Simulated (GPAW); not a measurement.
# InAu3 (P-6m2) in GPAW: notebook

One crystal, InAu3, is run at these levels: LDA; tasks: band structure, equation of state.

Program: GPAW 26.7.0. These are calculated values, not measurements. Logs are shortened: lines on timing, memory, paths and dates and some standing lists are left out, and cuts for length are marked. The log counts tension as positive stress, the text compression.

### 1 The structure

The structure is hexagonal, space group P-6m2 (No. 187). The conventional cell has a = 3.161 Å, b = 3.161 Å, c = 9.058 Å, α = 90.00°, β = 90.00°, γ = 120.00°. Au (site symmetry 3m) has 3 In at 2.90 Å and 9 Au at 2.92 to 3.16 Å as nearest neighbours. Au (site symmetry -6m2) is surrounded by 12 Au at 2.92 to 3.16 Å. In (site symmetry -6m2) has 6 Au at 2.90 Å and 6 In at 3.16 Å as nearest neighbours.

The cell comes from a database or a generator and needn't be the stable form of this composition.

### 2 Band structure, LDA

Input file run.py:

```python
from ase import Atoms
from ase.dft.bandgap import bandgap
from ase.io import write
from ase.units import GPa
from gpaw import GPAW, PW

atoms = Atoms(['Au', 'Au', 'Au', 'In'],
              cell=[[3.1605898, 0.0, 0.0],
                    [-1.5802949, 2.7371510577, 0.0],
                    [0.0, 0.0, 9.057575]],
              scaled_positions=[[0.3333333333, 0.6666666667, 0.751605],
                                [0.3333333333, 0.6666666667, 0.248395],
                                [0.6666666667, 0.3333333333, 0.5],
                                [0.6666666667, 0.3333333333, 0.0]],
              pbc=True)

calc = GPAW(mode=PW(600),
            xc='LDA',
            kpts={'size': (8, 8, 3), 'gamma': True},
            occupations={'name': 'fermi-dirac', 'width': 0.05},
            nbands=42,
            convergence={'density': 1e-05, 'energy': 1e-05},
            maxiter=150,
            txt='gpaw.txt')
atoms.calc = calc
energy = atoms.get_potential_energy()
forces = atoms.get_forces()
stress = atoms.get_stress()
calc.write('gs.gpw')
write('result.traj', atoms)
print(f'Energy: {energy:.6f} eV')
print('Forces (eV/A):')
print(forces.round(4))
print('Stress (GPa):', (stress / GPa).round(3))
print('Fermi level:', round(calc.get_fermi_level(), 4), 'eV')
print(f'Gap: {bandgap(calc)[0]:.4f} eV, direct: {bandgap(calc, direct=True)[0]:.4f} eV')

path = atoms.cell.bandpath('GMKGALHA,LM,KH', npoints=80, eps=1e-4)
bs_calc = calc.fixed_density(kpts=path, symmetry='off', nbands=61,
                             convergence={'bands': 'CBM+6.0', 'eigenstates': 1e-6}, txt='bands.txt')
bs = bs_calc.band_structure()
bs.write('bs.json')
print(f'Gap on the path: {bandgap(bs_calc)[0]:.4f} eV')
```

Potentials or basis: the program's PAW data sets (release 1.2.1) made for this functional, pw.

Started as:

```sh
$ OMP_NUM_THREADS=1 python run.py
```

gpaw.txt:

```text
__  _  _
 | _ |_)|_||  |
 |__||  | ||/\| - 26.7.0

Input parameters:
  mode=PW(ecut=600.0),
  convergence={'density': 1e-05, 'energy': 1e-05},
  kpts=MonkhorstPack(size=(8, 8, 3), gamma=True),
  maxiter=150,
  nbands=42,
  occupations=Occupations(name='fermi-dirac', width=0.05),
  xc=XC(name='LDA')

Diagonalizing LCAO Hamiltonian
Converting LCAO to pw mode

        Au

           Au

        Au

           In

Atoms  # Å, Bohr magnetons
|   | symbol |         x |        y |        z |    initial magnetic moments |
|---|--------|-----------|----------|----------|-----------------------------|
| 0 |     Au | -0.000000 | 1.824767 | 6.807719 | ( 0.0000,  0.0000,  0.0000) |
| 1 |     Au | -0.000000 | 1.824767 | 2.249856 | ( 0.0000,  0.0000,  0.0000) |
| 2 |     Au |  1.580295 | 0.912384 | 4.528787 | ( 0.0000,  0.0000,  0.0000) |
| 3 |     In |  1.580295 | 0.912384 | 0.000000 | ( 0.0000,  0.0000,  0.0000) |

Unit cell  # Å
| periodic |         x |        y |        z |  lengths |     angles |
|----------|-----------|----------|----------|----------|------------|
|      yes |  3.160590 | 0.000000 | 0.000000 | 3.160590 |  90.000000 |
|      yes | -1.580295 | 2.737151 | 0.000000 | 3.160590 |  90.000000 |
|      yes |  0.000000 | 0.000000 | 9.057575 | 9.057575 | 120.000000 |

Number of symmetries: 12
Symmetry operations  # r_c * U_cc + t_c -> r_c
|    | kind |            matrix            |
|----|------|------------------------------|
|  0 |  σ   |  1, 1, 0,  0,-1, 0,  0, 0, 1 |
|  1 |  C2  |  1, 1, 0,  0,-1, 0,  0, 0,-1 |
|  2 |  E   |  1, 0, 0,  0, 1, 0,  0, 0, 1 |
|  3 |  σ   |  1, 0, 0,  0, 1, 0,  0, 0,-1 |
|  4 |  C3  |  0, 1, 0, -1,-1, 0,  0, 0, 1 |
|  5 |  S3  |  0, 1, 0, -1,-1, 0,  0, 0,-1 |
|  6 |  σ   |  0,-1, 0, -1, 0, 0,  0, 0, 1 |
|  7 |  C2  |  0,-1, 0, -1, 0, 0,  0, 0,-1 |
|  8 |  σ   | -1, 0, 0,  1, 1, 0,  0, 0, 1 |
|  9 |  C2  | -1, 0, 0,  1, 1, 0,  0, 0,-1 |
| 10 |  C3  | -1,-1, 0,  1, 0, 0,  0, 0, 1 |
| 11 |  S3  | -1,-1, 0,  1, 0, 0,  0, 0,-1 |

BZ-sampling:
  Number of BZ points: 192
  Number of IBZ points: 20

  Monkhorst-Pack size: [8, 8, 3]
  Monkhorst-Pack shift: [0.0625, 0.0625, 0.0]

K-points  # in reciprocal-cell coordinates
|     |                                coordinates |     weight |
|-----|--------------------------------------------|------------|
|   0 | (  0.00000000,   0.00000000,   0.00000000) | 0.00520833 |
|   1 | (  0.00000000,   0.00000000,   0.33333333) | 0.01041667 |
|   2 | (  0.12500000,   0.00000000,   0.00000000) | 0.03125000 |
|   3 | (  0.12500000,   0.00000000,   0.33333333) | 0.06250000 |
|   4 | (  0.25000000,  -0.12500000,   0.00000000) | 0.03125000 |
|   5 | (  0.25000000,  -0.12500000,   0.33333333) | 0.06250000 |
|   6 | (  0.25000000,   0.00000000,   0.00000000) | 0.03125000 |
|   7 | (  0.25000000,   0.00000000,   0.33333333) | 0.06250000 |
|   8 | (  0.37500000,  -0.12500000,   0.00000000) | 0.06250000 |
|   9 | (  0.37500000,  -0.12500000,   0.33333333) | 0.12500000 |
| ... |                                            |            |
|  19 | (  0.50000000,   0.50000000,   0.33333333) | 0.03125000 |

Plane wave coefficients: 2627
Cutoff: 600.0 eV

Spin-components: 1 (collinear spins)
Bands:           42
Projectors:      24
Spin-degeneracy: 2
Datatype:        complex128

Parallelization:
  kpt:    1
  domain: 1
  band:   1

Density:
  Valence electrons: 46.0
  Components: 1
  Grid points: [18 18 54]
  Charge: 0.0  # |e|

Potential:
  Grid points: [18 18 54]

species:
  Au:
    name:    Gold
    Z:       79.0
    valence: 11
    core:    68
    charge:  0.0  # [|e|]
    compensation charges:
      type: gauss
      rc: 0.42  # [Å]
      lmax: 2
    cutoffs:
      filter: 2.33  # [Å]
      core: 2.81  # [Å]
    projectors
    | kind |    occ | energy [eV] | rcut [Å] |
    |------|--------|-------------|----------|
    |   6s |  1.000 |      -6.048 |    1.323 |
    |   6p |  0.000 |      -0.888 |    1.323 |
    |   5d | 10.000 |      -7.129 |    1.323 |
    |    s |        |      21.163 |    1.323 |
    |    p |        |      26.323 |    1.323 |
    |    d |        |      20.082 |    1.323 |

    Using partial waves for Au as LCAO basis

  In:
    name:    Indium
    Z:       49.0
    valence: 13
    core:    36
    charge:  0.0  # [|e|]
    compensation charges:
      type: gauss
      rc: 0.36  # [Å]
      lmax: 2
    cutoffs:
      filter: 2.09  # [Å]
      core: 2.48  # [Å]
    projectors
    | kind |    occ | energy [eV] | rcut [Å] |
    |------|--------|-------------|----------|
    |   5s |  2.000 |      -8.474 |    1.185 |
    |   5p |  1.000 |      -2.700 |    1.244 |
    |   4d | 10.000 |     -18.723 |    1.148 |
    |    s |        |      18.738 |    1.185 |
    |    p |        |      24.512 |    1.244 |
    |    d |        |       8.489 |    1.148 |

    Using partial waves for In as LCAO basis

Reference energy: -1708775.009228  # eV

eigensolver:
  PPCG
  Converge bands: occupied
  niter=2

density mixing:
  MSR1-Mixer
  Pratt-step length: 0.05
  Maximum mixing coefficient: 0.75
  Old densities: 10
  SVD Regularization: 0.005
  Good broyden scale: 1.0
  Trust region scale: 1.0
  Backstep threshold: 4.0
  History deletion threshold: 6.0
  Fourier metric: weight=20.0, sigma=0.015

occupation numbers:
  Fermi-Dirac:
    width: 0.0500  # eV

poisson solver:
  ecut: 4800.0  # eV

xc functional:
  name: None

convergence criteria:
- Maximum integral of absolute [dens]ity change: 1e-05 electrons / valence electron
- Maximum [total energy] change in last 3 cyles: 1e-05 eV / valence electron
- Maximum integral of absolute [eigenst]ate change: 4e-08 eV^2 / valence electron
maximum number of iterations: 150

SCF iterations
|iter     | |      energy | eigst |  dens |
|---------|-|-------------|-------|-------|
|iter:   1| |  -17.764359 | +0.05 |       |
|iter:   2| |  -17.503056 | -1.94 | -1.13 |
|iter:   3| |  -17.086584 | -1.38 | -1.17 |
|iter:   4| |  -17.044378 | -1.44 | -1.50 |
|iter:   5| |  -16.507211 | -2.23 | -1.58 |
|iter:   6| |  -16.501118 | -3.88 | -2.13 |
|iter:   7| |  -16.498068 | -4.14 | -2.32 |
|iter:   8| |  -16.497599 | -5.09 | -3.07 |
|iter:   9| |  -16.497580 | -6.34 | -3.73 |
|iter:  10| |  -16.497579c| -7.59c| -4.39 |
|iter:  11| |  -16.497579c| -8.30c| -5.10c|

Converged in 11 steps
Energy contributions relative to reference atoms: (reference = -1708775.009228)

Energy contributions:
  Kinetic:         -33.558969
  Coulomb:          28.248067
  Zero:              0.472004
  External:          0.000000
  Xc:              -11.655462
  Entropy:          -0.006439
  Spinorbit:         0.000000
  ----------------------------
  Free energy:     -16.500799
  Extrapolated:    -16.497579

dipole moment: (-0.087121, 0.050269, -30.684970)  # |e|*Ang

Fermi level: 8.198
Eigenvalues  # (at kpt = [0.000, 0.000, 0.000])
| band index |      eig [eV] | occ [0-2] |
|------------|---------------|-----------|
|          0 |        -6.590 |     2.000 |
|        ... |               |           |
|         16 |         4.472 |     2.000 |
|         17 |         4.597 |     2.000 |
|         18 |         4.597 |     2.000 |
|         19 |         5.289 |     2.000 |
|         20 |         5.289 |     2.000 |
|         21 |         5.899 |     2.000 |
[... 8 lines left out ...]
|         30 |        21.842 |     0.000 |
|         31 |        22.018 |     0.000 |
|        ... |               |           |
|         41 |        27.298 |     0.000 |

No gap
No difference between direct/indirect transitions

Forces  # eV/Ang
|       x |        y |        z |
|---------|----------|----------|
| 0.00000 |  0.00000 | -0.09727 |  # Au   0
| 0.00000 |  0.00000 |  0.09727 |  # Au   1
| 0.00000 | -0.00000 |  0.00000 |  # Au   2
| 0.00000 | -0.00000 |  0.00000 |  # In   3

Stress tensor  # eV/Ang^3
|        x |         y |        z |
|----------|-----------|----------|
| 0.056859 | -0.000000 | 0.000000 |
| 0.000000 |  0.056859 | 0.000000 |
| 0.000000 |  0.000000 | 0.071356 |

# Writing to gs.gpw (mode='')
```

It took 3 min on 1 thread of Arm Neoverse V2, shared host; peak memory 0.49 GiB.

Results:

```yaml
Free_energy: -16.5008 eV
Pressure: -9.9 GPa
Largest_force: 0.097 eV/Å
Band_gap_along_the_path: none (metal or under the smearing width)
```

Forces on the atoms (eV/Å):
```
Au   0.000  0.000 -0.097
Au   0.000  0.000  0.097
Au   0.000  0.000  0.000
In   0.000  0.000  0.000
```

Levels at the corners of the path, in eV from the Fermi level:
```
point  band 20  band 21  band 22  band 23  band 24  band 25  band 26  band 27
    Γ    -2.91    -2.91    -2.30    -2.30    -0.70     2.27    10.91    10.91
    M    -2.16    -2.02    -1.35    -0.39     0.12     1.45     1.68     5.60
    K    -2.23    -0.97    -0.77     0.03     1.75     2.02     2.38     2.47
    Γ    -2.91    -2.91    -2.30    -2.30    -0.70     2.27    10.91    10.91
    A    -2.97    -2.88    -2.88    -2.29    -2.29     5.54     6.41    10.89
    L    -2.19    -2.02    -1.44    -0.62     0.14     2.14     2.61     3.59
    H    -2.21    -0.98    -0.64     0.47     0.86     1.22     2.95     4.51
    A    -2.97    -2.88    -2.88    -2.29    -2.29     5.54     6.41    10.89
    L    -2.19    -2.02    -1.44    -0.62     0.14     2.14     2.61     3.59
    M    -2.16    -2.02    -1.35    -0.39     0.12     1.45     1.68     5.60
    K    -2.23    -0.97    -0.77     0.03     1.75     2.02     2.38     2.47
    H    -2.21    -0.98    -0.64     0.47     0.86     1.22     2.95     4.51
```

Caveat: with this Au data set, volumes or pressures lay over 1.5 % or 2 GPa off other programs in two to four cells of ten; spin-orbit coupling is left out, which moves the levels of the heavy elements.

### 3 Equation of state, LDA

Input file run.py:

```python
from ase import Atoms
from ase.eos import EquationOfState
from ase.io import Trajectory
from ase.units import GPa
from gpaw import GPAW, PW

atoms = Atoms(['Au', 'Au', 'Au', 'In'],
              cell=[[3.1605898, 0.0, 0.0],
                    [-1.5802949, 2.7371510577, 0.0],
                    [0.0, 0.0, 9.057575]],
              scaled_positions=[[0.3333333333, 0.6666666667, 0.751605],
                                [0.3333333333, 0.6666666667, 0.248395],
                                [0.6666666667, 0.3333333333, 0.5],
                                [0.6666666667, 0.3333333333, 0.0]],
              pbc=True)

traj = Trajectory('eos.traj', 'w')
volumes, energies = [], []
for x in [0.94, 0.96, 0.98, 1.0, 1.02, 1.04, 1.06]:
    a = atoms.copy()
    a.set_cell(atoms.cell * x**(1 / 3), scale_atoms=True)
    calc = GPAW(mode=PW(600),
                xc='LDA',
                kpts={'size': (8, 8, 3), 'gamma': True},
                occupations={'name': 'fermi-dirac', 'width': 0.05},
                nbands=42,
                convergence={'density': 1e-05, 'energy': 1e-05},
                maxiter=150,
                txt=f'eos-{x:.2f}.txt')
    a.calc = calc
    energies.append(a.get_potential_energy(force_consistent=True))
    volumes.append(a.get_volume())
    p = -a.get_stress()[:3].mean() / GPa
    calc.write(f'eos-{x:.2f}.gpw')
    traj.write(a)
    print(f'{x:.2f} {volumes[-1]:10.4f} A^3 {energies[-1]:14.6f} eV {p:9.3f} GPa', flush=True)

v0, e0, B = EquationOfState(volumes, energies, eos='birchmurnaghan').fit()
print(f'V0 = {v0:.4f} A^3, E0 = {e0:.6f} eV, B0 = {B / GPa:.2f} GPa')
```

Potentials or basis: the program's PAW data sets (release 1.2.1) made for this functional, pw.

Started as:

```sh
$ OMP_NUM_THREADS=1 python run.py
```

It took 4.8 min on 1 thread of Arm Neoverse V2, shared host; peak memory 0.46 GiB.

It converged, with:

* Equilibrium volume: 18.00 Å³/atom (rough: see the caveat)
* Bulk modulus at fixed shape and positions: 149 GPa (rough)

Energy against volume, from the lowest point:
```tsv
volume (Å³/atom)	energy (meV/atom)
18.414	0.00
18.806	10.98
19.198	27.77
19.589	49.55
19.981	75.60
20.373	105.30
20.765	138.07
```

Caveat: with this Au data set, volumes or pressures lay over 1.5 % or 2 GPa off other programs in two to four cells of ten; the minimum lies near or beyond the end of the volumes run; the cell was scaled at fixed shape and fractional positions, which overstates the stiffness of a crystal with free parameters, most of all of layers and chains. The run has no spin-orbit coupling, so splittings on Au are missing.
